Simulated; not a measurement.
# Molecular dynamics of K3P

Input:

```yaml
crystal:
  lattice:
    - [-5.944618, -10.296381, 0.0]
    - [8.916927, -5.14819, 0.0]
    - [0.0, 0.0, 10.499944]
  atoms:
    - { symbol: K, position: [0.5, 0.3333333, 0.5811406] }
    - { symbol: K, position: [0.5, 0.6666667, 0.0811406] }
    - { symbol: K, position: [0.5, 0.6666667, 0.4188594] }
    - { symbol: K, position: [0.5, 0.3333333, 0.9188594] }
    - { symbol: K, position: [0.75, 0.5, 0.75] }
    - { symbol: K, position: [0.75, 0.5, 0.25] }
    - { symbol: P, position: [0.5, 0.6666667, 0.75] }
    - { symbol: P, position: [0.5, 0.3333333, 0.25] }
    - { symbol: K, position: [0.25, 0.8333333, 0.5811406] }
    - { symbol: K, position: [0.25, 0.1666667, 0.0811406] }
    - { symbol: K, position: [0.25, 0.1666667, 0.4188594] }
    - { symbol: K, position: [0.25, 0.8333333, 0.9188594] }
    - { symbol: K, position: [0.5, 0.0, 0.75] }
    - { symbol: K, position: [0.5, 0.0, 0.25] }
    - { symbol: P, position: [0.25, 0.1666667, 0.75] }
    - { symbol: P, position: [0.25, 0.8333333, 0.25] }
    - { symbol: K, position: [0.0, 0.3333333, 0.5811406] }
    - { symbol: K, position: [0.0, 0.6666667, 0.0811406] }
    - { symbol: K, position: [0.0, 0.6666667, 0.4188594] }
    - { symbol: K, position: [0.0, 0.3333333, 0.9188594] }
    - { symbol: K, position: [0.25, 0.5, 0.75] }
    - { symbol: K, position: [0.25, 0.5, 0.25] }
    - { symbol: P, position: [0.0, 0.6666667, 0.75] }
    - { symbol: P, position: [0.0, 0.3333333, 0.25] }
    - { symbol: K, position: [0.75, 0.8333333, 0.5811406] }
    - { symbol: K, position: [0.75, 0.1666667, 0.0811406] }
    - { symbol: K, position: [0.75, 0.1666667, 0.4188594] }
    - { symbol: K, position: [0.75, 0.8333333, 0.9188594] }
    - { symbol: K, position: [0.0, 0.0, 0.75] }
    - { symbol: K, position: [0.0, 0.0, 0.25] }
    - { symbol: P, position: [0.75, 0.1666667, 0.75] }
    - { symbol: P, position: [0.75, 0.8333333, 0.25] }
basis:
  ecutwfc: 420.0
kpoints:
  mp_grid: { grid: [1, 1, 1] }
hamiltonian:
  xc: pbesol
scf:
  occupations: { method: fermi_dirac, width: 0.1 }
  lower_state_search: "off"
md:
  timestep: 2
  n_steps: 210
  ensemble: nvt_langevin
  temperature: 900.0
  initial_velocities: maxwell_boltzmann
  seed: 892047
  friction: 0.02
```

Run as:

```bash
$ dft run input.yaml --threads 2 --pin off --max-ram 5120MiB --backend cpu --events-out ev --progress --plain --runs-dir out
```

It starts from an unrelaxed structure (largest force component 0.15 eV/Å).

Output, in part (step lines):

```
md step     0: t =     0.00 fs  T =   871.9 K  F+E_penalty+E_count = -42310.57591268 eV  E_kin = 3.606354 eV  (9 SCF iters)
md step     1: t =     2.00 fs  T =   814.4 K  F+E_penalty+E_count = -42310.57648806 eV  E_kin = 3.368490 eV  (7 SCF iters)
md step     2: t =     4.00 fs  T =   861.5 K  F+E_penalty+E_count = -42310.56709217 eV  E_kin = 3.563608 eV  (7 SCF iters)
md step     3: t =     6.00 fs  T =   889.0 K  F+E_penalty+E_count = -42310.54861027 eV  E_kin = 3.677098 eV  (7 SCF iters)
md step     4: t =     8.00 fs  T =   946.8 K  F+E_penalty+E_count = -42310.52302789 eV  E_kin = 3.916181 eV  (7 SCF iters)
md step     5: t =    10.00 fs  T =   841.4 K  F+E_penalty+E_count = -42310.49047633 eV  E_kin = 3.480156 eV  (6 SCF iters)
md step     6: t =    12.00 fs  T =   808.0 K  F+E_penalty+E_count = -42310.45150482 eV  E_kin = 3.342142 eV  (6 SCF iters)
md step     7: t =    14.00 fs  T =   847.4 K  F+E_penalty+E_count = -42310.40707925 eV  E_kin = 3.505084 eV  (6 SCF iters)
[... lines left out ...]
```

The steps, from the saved trajectory:

```tsv
time (fs)	T (K)	potential energy less start (eV)
0.0	872	0.000
14.0	847	0.169
28.0	652	0.603
42.0	614	1.073
56.0	669	1.567
70.0	562	2.002
84.0	618	2.378
98.0	844	2.449
112.0	761	2.445
126.0	756	2.466
140.0	692	2.607
154.0	667	2.654
168.0	668	2.667
182.0	950	2.792
196.0	888	3.089
210.0	889	3.674
224.0	737	3.866
238.0	714	3.699
252.0	794	3.513
266.0	774	3.367
280.0	716	3.274
294.0	695	3.044
308.0	799	2.841
322.0	783	2.708
336.0	969	2.696
350.0	1017	2.775
364.0	763	2.836
378.0	778	2.894
392.0	903	2.873
406.0	809	2.992
420.0	847	3.253
```

All steps were run. The mean temperature of the second half is 10 % below the set value. A run of 0.42 ps of so small a system gives no equilibrium averages. Limits of this set-up: coarse k mesh.

Mean squared displacements from the first frame to the last, about the centre of mass: K 0.43 Å², P 0.27 Å².

Last frame:

```xyz
32
Lattice="-5.9446 -10.2964 0.0000 8.9169 -5.1482 0.0000 0.0000 0.0000 10.4999" Properties=species:S:1:pos:R:3
K 0.552 -6.949 6.501
K 3.014 -9.062 1.106
K 3.301 -8.988 4.668
K 0.203 -6.241 9.471
K -0.096 -10.212 7.823
K -0.305 -9.535 3.168
P 2.857 -8.720 7.930
P 0.253 -6.602 3.005
K 6.538 -6.750 5.461
K 0.468 -3.371 1.075
K -0.177 -4.075 4.785
K 7.021 -6.813 9.542
K -3.375 -5.637 8.143
K -2.601 -5.463 2.452
P 0.383 -3.219 8.180
P 6.018 -7.437 2.361
K 2.743 -1.815 5.464
K 5.900 -3.719 1.000
K 5.639 -2.759 4.157
K 3.023 -1.303 9.444
K 3.373 -4.995 8.143
K 3.038 -5.481 2.734
P 6.391 -3.755 8.309
P 3.195 -1.238 2.040
K 2.953 -12.908 6.171
K -2.969 -8.559 1.115
K -2.564 -8.433 4.744
K 2.054 -11.696 9.644
K 0.188 -0.239 8.081
K 0.002 0.265 2.134
P -2.879 -8.392 7.585
P 3.208 -12.045 2.274
```

Time of the run: 27 min on 2 threads of Arm Neoverse V1 (shared host), peak memory 1.1 GiB.
